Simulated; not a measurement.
# Ta3Au: one candidate structure, part 4 of 4

Aim: relax Ta3Au from this start, Na3As type (P6_3/mmc, No. 194), and see where it ends.

DFT PBE, scalar-relativistic, plane waves, PAW. Earlier steps stand in the parts before.

## Step 5: Variant: accuracy high


input.yaml reads:

```yaml
crystal:
  lattice:
    - [4.6218725601, 0.0, 0.0]
    - [-2.31093628, 4.0026590501, 0.0]
    - [0.0, 0.0, 8.2145959575]
  atoms:
    - { symbol: Ta, position: [0.0, 0.0, 0.25] }
    - { symbol: Ta, position: [0.0, 0.0, 0.75] }
    - { symbol: Ta, position: [0.3333333333, 0.6666666667, 0.5746693728] }
    - { symbol: Ta, position: [0.6666666667, 0.3333333333, 0.0746693728] }
    - { symbol: Ta, position: [0.3333333333, 0.6666666667, 0.9253306272] }
    - { symbol: Ta, position: [0.6666666667, 0.3333333333, 0.4253306272] }
    - { symbol: Au, position: [0.3333333333, 0.6666666667, 0.25] }
    - { symbol: Au, position: [0.6666666667, 0.3333333333, 0.75] }
basis:
  ecutwfc: 420
kpoints:
  mp_grid: { grid: [12, 12, 6] }
hamiltonian:
  xc: pbe
scf:
  occupations: { method: gaussian, width: 0.1 }
output:
  forces: true
  eigenvalues: true
  stress: true
accuracy: high
```

On the command line:

```sh
> dft run input.yaml --threads 1 --pin off --max-ram 2560MiB --backend cpu --events-out ev --progress --plain --runs-dir out
```

The program printed, shortened:

```text
Warning: RAYON_NUM_THREADS=1 ignored (pool sized by the plan → 1); use --threads N
[...]
Pseudopotentials: kind: paw
Pseudopotential: Ta, paw, valence charge 13, recommended cutoff 420 eV (normal), Ta.paw
Pseudopotential: Au, paw, valence charge 19, recommended cutoff 420 eV (normal), Au.paw
Functional definition: PBE
[...]
Crystal: 8 atoms, lattice volume = 151.968 Å³
[...]
  atom   5  Ta     0.00000000    -0.00000000    -0.00472297
  atom   6  Ta    -0.00000000     0.00000000    -0.00472297
  atom   7  Au     0.00000000     0.00000000     0.00000000
  atom   8  Au    -0.00000000    -0.00000000     0.00000000
[...]
--- Stress (GPa, compression-positive) ---
       -0.023223       0.000000       0.000000
        0.000000      -0.023223       0.000000
        0.000000       0.000000       0.040253
  P = ⅓ Tr σ = -0.0021 GPa (-0.021 kbar)
--- Band table (eV; the first three rows and the last of 76) ---
[...]
```

It took 46 s on 1 thread of Arm Neoverse V1, shared host; peak memory 0.79 GiB.

```tsv
run	ending	energy change	pressure (GPa)	gap (eV)	force (eV/Å)	cycles	time
step 4	converged	0	0.0	0.00	0.00	-	4.6 min
variant	converged	0.0 meV/atom	0.0	0.00	0.00	9	46 s
```

The changed input (accuracy level) leaves the energy the same to the digits printed.

## Step 6: Ranking

This closing draws on all 4 parts.

Formation energies count from the elements, computed with the same settings in runs not shown here.

Rows marked E are candidates relaxed earlier by the same steps.

```
candidate                                                 start  space group at the end  atoms  volume (Å³/atom)  energy above the lowest (meV/atom)  gap on the mesh (eV)  formation energy (eV/atom)
       E1  structure reported for this formula (Pm-3n, No. 223)                   Pm-3n      8             17.97                                 0.0                  0.00                      -0.048
       E2                    Cu3Au (L1_2) type (Pm-3m, No. 221)                   Pm-3m      4             17.93                                58.7                  0.00                      +0.011
        A                        Na3As type (P6_3/mmc, No. 194)                P6_3/mmc      8             19.00                               406.4                  0.00                      +0.359
```

The lowest is E1, in Pm-3n; E2 follows 59 meV/atom higher. The ranking holds among these candidates alone. With -0.05 eV/atom the lowest lies under the elements, which doesn't yet make it stable against other compounds of them. Spin-orbit coupling is left out for Au, Ta.
